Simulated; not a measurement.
# Ta3Ru (Fm-3m): reference runs

Aim: a first look at Ta3Ru with PBEsol, on the cell as given and on a disturbed one.

Everything below comes from runs of the program. Logs are shortened: lines on timing, memory, paths and dates and some standing lists are left out, and cuts for length are marked.

## (1) Starting point

It takes space group Fm-3m (No. 225, cubic). The conventional cell has a = 6.437 Å, b = 6.437 Å, c = 6.437 Å, α = 90.00°, β = 90.00°, γ = 90.00°. Ta (site symmetry m-3m) has 8 Ta at 2.79 Å as nearest neighbours. Ta (site symmetry -43m) has 4 Ta at 2.79 Å and 4 Ru at 2.79 Å as nearest neighbours. Around Ru (site symmetry m-3m) lie 8 Ta at 2.79 Å.

The cell comes from a database or a generator and needn't be the stable form of this composition.

## (2) Single point, PBEsol

The input, input.yaml:

```yaml
crystal:
  lattice:
    - [0.0, 3.21828661, 3.21828661]
    - [3.21828661, 0.0, 3.21828661]
    - [3.21828661, 3.21828661, 0.0]
  atoms:
    - { symbol: Ta, position: [0.5, 0.5, 0.5] }
    - { symbol: Ta, position: [0.75, 0.75, 0.75] }
    - { symbol: Ta, position: [0.25, 0.25, 0.25] }
    - { symbol: Ru, position: [0.0, 0.0, 0.0] }
hamiltonian:
  xc: pbesol
  pseudopotentials: { kind: paw }
kpoints:
  mp_grid: { grid: [7, 7, 7] }
scf:
  occupations: { method: fermi_dirac, width: 0.05 }
output:
  forces: true
  stress: true
  eigenvalues: true
```

Potentials or basis: built-in PAW.

Command:

```console
dft run input.yaml --threads 2 --pin off --max-ram 5632MiB --backend cpu --events-out ev --progress --plain --runs-dir out
```

Log:

```text
Warning: RAYON_NUM_THREADS=2 ignored (pool sized by the plan → 2); use --threads N
Engine: dft, aarch64-unknown-linux-gnu
Pseudopotentials: kind: paw
Pseudopotential: Ta, paw, valence charge 13, recommended cutoff 420 eV (normal), Ta.paw
Pseudopotential: Ru, paw, valence charge 16, recommended cutoff 420 eV (normal), Ru.paw
Functional definition: PBEsol
  exchange = pbesol_x
  correlation = pbesol_c
Crystal: 4 atoms, lattice volume = 66.666 Å³
Basis set: ecut = 420 eV, 1291 PW (Γ), exchange–correlation on 64×64×64 points (8 copies of the dense FFT grid, shifted against one another)
Bands: 33, of which v1, the nominal top of the filled ones, is band 28 counted from 1 (27 counted from 0)
Symmetry: 48 space group operations
Space group: Fm-3m (ITA 225), of the structure as read, at distance tolerance 4.1e-5 Å
k-points: 20 of 343
Non-local potential: Ta, projectors of the file, l = 0: 3, l = 1: 2, l = 2: 2, l = 3: 1
Non-local potential: Ru, projectors of the file, l = 0: 3, l = 1: 2, l = 2: 2, l = 3: 1
PAW form: soft (Blöchl's): semilocal exchange-correlation on the pseudo side does not see the compensation charge
PAW frozen core: Ta, regenerated for the run's functional, and the local potential with it (the file was generated under x = pbe(κ = 0.804, μ = 0.2195149727645171), c = pbe(β = 0.06672455060314922))
PAW frozen core: Ru, regenerated for the run's functional, and the local potential with it (the file was generated under x = pbe(κ = 0.804, μ = 0.2195149727645171), c = pbe(β = 0.06672455060314922))
PAW one-centre angular grid: Ta, 590 points (default); XC on 64 Gauss nodes
PAW one-centre angular grid: Ru, 590 points (default); XC on 64 Gauss nodes
Initial density: superposition of atomic densities (neutral atoms: chi_scale 0, normalization atom), corrected by the library's trained network
Initial wavefunctions: pseudopotential atomic-orbital guess
Functional: x = pbesol(κ = 0.804, μ = 0.12345679012345678), c = pbesol(β = 0.046)
SCF iter   1: F=—  HF=-35236.880030 eV  |F-HF|=—  |Δ(HF+E_count)|=         —  Δρ=1.00e-2  dr2=1.11e-1  ethr=1.77e-3  ⟨swp⟩=4.5  Hψ=2283  notcnv=0
preconditioner: auto → Kerker (q_TF=auto, 2.642 Å⁻¹)  [metal: Δε(μ)=0.035 eV  Ē_g=4.470 eV  σ=0.050 eV  W_gap=0.17  n_scr=14 (ndim 8)  ℏωp=21.8 eV  f_vac=0.000  D(μ)=1.57/eV (n_scr^D=14)]
SCF iter   2: F=—  HF=-35236.871218 eV  |F-HF|=—  |Δ(HF+E_count)|=   8.81e-3  Δρ=4.38e-3  dr2=2.21e-2  ethr=2.02e-4  ⟨swp⟩=2.0  Hψ=884  notcnv=0  defer=2
SCF iter   3: F=—  HF=-35236.868850 eV  |F-HF|=—  |Δ(HF+E_count)|=   2.37e-3  Δρ=5.98e-4  dr2=2.51e-4  ethr=4.03e-5  ⟨swp⟩=2.0  Hψ=794  notcnv=0  defer=2
SCF iter   4: F=—  HF=-35236.868815 eV  |F-HF|=—  |Δ(HF+E_count)|=   3.48e-5  Δρ=7.38e-5  dr2=1.51e-6  ethr=4.56e-7  ⟨swp⟩=2.0  Hψ=1127  notcnv=0  defer=2
SCF iter   5: F=—  HF=-35236.868810 eV  |F-HF|=—  |Δ(HF+E_count)|=   4.75e-6  Δρ=3.04e-5  dr2=8.07e-7  ethr=2.75e-9  ⟨swp⟩=2.0  Hψ=1213  notcnv=0  defer=2
SCF iter   6: F=-35236.868810 eV  HF=-35236.868810 eV  |F-HF|=4.48e-9  |Δ(HF+E_count)|=   6.02e-8  Δρ=3.18e-6  dr2=6.58e-9  ethr=1.82e-10  ⟨swp⟩=4.3  Hψ=2834  notcnv=0
SCF 1 converged in 6 iterations: F = -35236.868810 eV  dr2 = 6.58e-9
SCF converged after 6 iterations
Free energy (F): -35236.868810 eV
Harris-Foulkes:  -35236.868810 eV  (|F-HF|=4.48e-9)
Internal energy: -35236.855944 eV  (E = F + TS)
E sigma→0 (E₀):  -35236.862377 eV
Entropy (-TS):   -0.012866 eV (-3.216 meV/atom)
Fermi energy:    20.012643 eV
--- Per-component energies (eV) ---
  E_band       = -376.860175
  E_kinetic    = 1612.364463
  E_local      = -3041.393649  (includes V_loc(G=0)·N_el)
  E_nonlocal   = 397.494690
  E_hartree    = 1036.700041
  E_xc         = -840.781688
  E_vxc        = -850.573576  (∫ρ·V_xc dr)
  E_paw        = -28217.250080  (= ΣΔE_a)
  E_vpaw       = -568.149207  (= ΣTr[D̂ρ^β])
  E_aug_tail   = 0.000251  (compensation charges beyond the density's cutoff)
  E_ewald      = -6184.884206
  E_core_change = 0.894235  (= ΣΔE_core)
  E_smearing   = -0.012866  (= −TS)
  E_closure    = 0.000000  (closes the sum)
  Σ components = -35236.868810   (vs F -35236.868810, Δ=0.00e0)
--- Forces (eV/Å), atoms counted from 1 ---
  atom   1  Ta     0.00000000    -0.00000000     0.00000000
  atom   2  Ta    -0.00000000    -0.00000000    -0.00000000
  atom   3  Ta     0.00000000     0.00000000    -0.00000000
  atom   4  Ru    -0.00000000     0.00000000    -0.00000000
  max |Σ_I F_I| component: 9.25e-18 eV/Å
--- Stress (GPa, compression-positive) ---
       -5.012059       0.000000       0.000000
        0.000000      -5.012059       0.000000
        0.000000      -0.000000      -5.012059
  P = ⅓ Tr σ = -5.0121 GPa (-50.121 kbar)
--- Band table (eV; the first three rows and the last of 20) ---
  k-point 0: bands = ["-52.7113", "-47.5036", "-47.4579", "-46.7877", "-22.7225", "-22.7225", "-22.7225", "-14.1443", "-14.1443", "-14.1443", "-14.1060", "-14.1060", "-14.1060", "-13.2364", "-13.2364", "-13.2364", "11.7725", "15.1752", "15.1752", "17.2657", "17.2657", "17.2657", "18.1326", "18.1326", "18.1326", "19.8102", "19.8102", "19.8102", "20.9503", "20.9503", "24.5371", "24.5371", "24.9857"]
  k-point 1: bands = ["-52.7112", "-47.5004", "-47.4595", "-46.7898", "-22.7228", "-22.7228", "-22.7223", "-14.2227", "-14.1858", "-14.1858", "-14.0714", "-14.0714", "-14.0069", "-13.2595", "-13.2283", "-13.2283", "12.1175", "15.3938", "15.3938", "16.8459", "17.1910", "17.1910", "18.0617", "18.1685", "18.1685", "19.6493", "19.6493", "20.0268", "21.0121", "21.0121", "23.6460", "24.3051", "24.3051"]
  k-point 2: bands = ["-52.7110", "-47.4919", "-47.4643", "-46.7944", "-22.7236", "-22.7236", "-22.7218", "-14.2409", "-14.2341", "-14.2341", "-14.0384", "-14.0384", "-13.9694", "-13.2836", "-13.2102", "-13.2102", "13.0629", "15.9920", "15.9920", "16.4432", "17.1189", "17.1189", "17.3314", "18.1288", "18.1288", "19.1308", "19.1308", "20.2120", "21.2881", "21.2881", "21.6684", "23.3875", "23.3875"]
  k-point 19: bands = ["-52.7106", "-47.4755", "-47.4743", "-46.8023", "-22.7263", "-22.7235", "-22.7218", "-14.4284", "-14.2673", "-14.1485", "-14.1461", "-13.9065", "-13.8813", "-13.2763", "-13.2296", "-13.1600", "15.0214", "15.5482", "15.5557", "15.9219", "17.2602", "17.5602", "17.8723", "18.3136", "18.6119", "18.9355", "19.2497", "19.3674", "20.4903", "21.2385", "21.6783", "22.0222", "23.6921"]
```

Run time: 1.8 s. Hardware: 2 threads of Arm Neoverse V1, shared host; peak memory 0.35 GiB.

Results:

```
Free energy            : -35236.8688 eV
Pressure               : -5.0 GPa
Band gap on the k mesh : none (metal or under the smearing width)
```

Caveat: the PAW data sets come from PBE, with cores solved anew for the run's functional, which leaves a small shift of forces and pressure. Spin-orbit coupling is left out, which matters for the levels of Ta.

## (3) Single point, PBEsol (atoms moved at random, drawn with an rms of 0.05 Å)

The input, input.yaml:

```yaml
crystal:
  lattice:
    - [0.0, 3.21828661, 3.21828661]
    - [3.21828661, 0.0, 3.21828661]
    - [3.21828661, 3.21828661, 0.0]
  atoms:
    - { symbol: Ta, position: [0.507758, 0.492359, 0.505313] }
    - { symbol: Ta, position: [0.75568, 0.746158, 0.744596] }
    - { symbol: Ta, position: [0.246021, 0.236677, 0.259432] }
    - { symbol: Ru, position: [-0.009803, 0.010222, -0.002992] }
hamiltonian:
  xc: pbesol
  pseudopotentials: { kind: paw }
kpoints:
  mp_grid: { grid: [7, 7, 7] }
scf:
  occupations: { method: fermi_dirac, width: 0.05 }
output:
  forces: true
  stress: true
  eigenvalues: true
```

Potentials or basis: built-in PAW.

Command:

```console
dft run input.yaml --threads 2 --pin off --max-ram 5632MiB --backend cpu --events-out ev --progress --plain --runs-dir out
```

Log:

```text
Warning: RAYON_NUM_THREADS=2 ignored (pool sized by the plan → 2); use --threads N
Engine: dft, aarch64-unknown-linux-gnu
Pseudopotentials: kind: paw
Pseudopotential: Ta, paw, valence charge 13, recommended cutoff 420 eV (normal), Ta.paw
Pseudopotential: Ru, paw, valence charge 16, recommended cutoff 420 eV (normal), Ru.paw
Functional definition: PBEsol
  exchange = pbesol_x
  correlation = pbesol_c
Crystal: 4 atoms, lattice volume = 66.666 Å³
Basis set: ecut = 420 eV, 1291 PW (Γ), exchange–correlation on 64×64×64 points (8 copies of the dense FFT grid, shifted against one another)
Bands: 33, of which v1, the nominal top of the filled ones, is band 28 counted from 1 (27 counted from 0)
Symmetry: 1 space group operations
Space group: P1 (ITA 1), of the structure as read, at distance tolerance 4.1e-5 Å
k-points: 172 of 343 (time reversal used)
Non-local potential: Ta, projectors of the file, l = 0: 3, l = 1: 2, l = 2: 2, l = 3: 1
Non-local potential: Ru, projectors of the file, l = 0: 3, l = 1: 2, l = 2: 2, l = 3: 1
[... 28 lines left out ...]
  E_nonlocal   = 397.602962
  E_hartree    = 1039.278788
  E_xc         = -840.845525
  E_vxc        = -850.656526  (∫ρ·V_xc dr)
  E_paw        = -28217.304334  (= ΣΔE_a)
  E_vpaw       = -568.216008  (= ΣTr[D̂ρ^β])
  E_aug_tail   = 0.000251  (compensation charges beyond the density's cutoff)
  E_ewald      = -6182.239813
  E_core_change = 0.894235  (= ΣΔE_core)
  E_smearing   = -0.012785  (= −TS)
  E_closure    = 0.000000  (closes the sum)
  Σ components = -35236.809272   (vs F -35236.809272, Δ=0.00e0)
--- Forces (eV/Å), atoms counted from 1 ---
  atom   1  Ta    -0.06392696    -0.68947184    -0.31927008
  atom   2  Ta     0.36769349     0.17712086    -0.24742872
  atom   3  Ta     0.07116222    -0.09424580     0.74249291
  atom   4  Ru    -0.37488718     0.60659559    -0.17576090
  max |Σ_I F_I| component: 4.16e-5 eV/Å
--- Stress (GPa, compression-positive) ---
       -4.666174      -0.259547       0.107008
       -0.259547      -4.392769       0.131400
        0.107008       0.131400      -4.550401
  P = ⅓ Tr σ = -4.5364 GPa (-45.364 kbar)
--- Band table (eV; the first three rows and the last of 172) ---
  k-point 0: bands = ["-52.7108", "-47.5011", "-47.4547", "-46.7866", "-22.7391", "-22.7205", "-22.7110", "-14.1648", "-14.1615", "-14.1440", "-14.1248", "-14.0947", "-14.0633", "-13.2647", "-13.2285", "-13.2064", "11.7747", "15.1744", "15.1760", "17.2576", "17.2632", "17.2678", "18.1227", "18.1379", "18.1489", "19.7549", "19.8182", "19.8581", "20.9332", "20.9421", "24.5109", "24.5279", "24.9532"]
  k-point 1: bands = ["-52.7107", "-47.4980", "-47.4563", "-46.7885", "-22.7388", "-22.7209", "-22.7113", "-14.2158", "-14.2024", "-14.1782", "-14.0862", "-14.0755", "-13.9893", "-13.2847", "-13.2215", "-13.1993", "12.1192", "15.3912", "15.3936", "16.8273", "17.1783", "17.1817", "18.0769", "18.1807", "18.1860", "19.6565", "19.7030", "19.9766", "21.0008", "21.0091", "23.6687", "24.2549", "24.3511"]
  k-point 2: bands = ["-52.7104", "-47.4900", "-47.4609", "-46.7928", "-22.7381", "-22.7217", "-22.7120", "-14.2578", "-14.2324", "-14.2073", "-14.0530", "-14.0488", "-13.9630", "-13.3017", "-13.2051", "-13.1834", "13.0628", "15.9710", "15.9908", "16.4328", "17.0847", "17.0900", "17.3451", "18.1296", "18.1504", "19.1619", "19.2082", "20.2509", "21.2671", "21.2931", "21.6818", "23.3239", "23.4947"]
  k-point 171: bands = ["-52.7102", "-47.4744", "-47.4713", "-46.7991", "-22.7407", "-22.7217", "-22.7110", "-14.3098", "-14.2827", "-14.2051", "-14.0515", "-13.9897", "-13.9506", "-13.2582", "-13.2170", "-13.1815", "14.8443", "15.3773", "16.3672", "16.7854", "16.9412", "17.2293", "17.5412", "17.9295", "18.1068", "18.4372", "18.5570", "18.8196", "21.4435", "21.5646", "21.9526", "22.2323", "23.0672"]
```

It took 18 s on 2 threads of Arm Neoverse V1, shared host; peak memory 0.52 GiB.

Results:

- Free energy: -35236.8093 eV
- Pressure: -4.5 GPa
- Largest force: 0.762 eV/Å
- Band gap on the k mesh: none (metal or under the smearing width)

Forces on the atoms (eV/Å):
```
Ta  -0.064 -0.689 -0.319
Ta   0.368  0.177 -0.247
Ta   0.071 -0.094  0.742
Ru  -0.375  0.607 -0.176
```

Stress tensor (GPa, compression positive):
```
-4.67 -0.26  0.11
-0.26 -4.39  0.13
 0.11  0.13 -4.55
```

Levels at points of the mesh, in eV from the Fermi level:
```tsv
k point	band 26	band 27	band 28	band 29	band 30	band 31
(0.00, 0.00, 0.00)	-0.26	-0.20	-0.16	0.92	0.93	4.49
```

Caveat: the PAW data sets come from PBE, with cores solved anew for the run's functional, which leaves a small shift of forces and pressure.
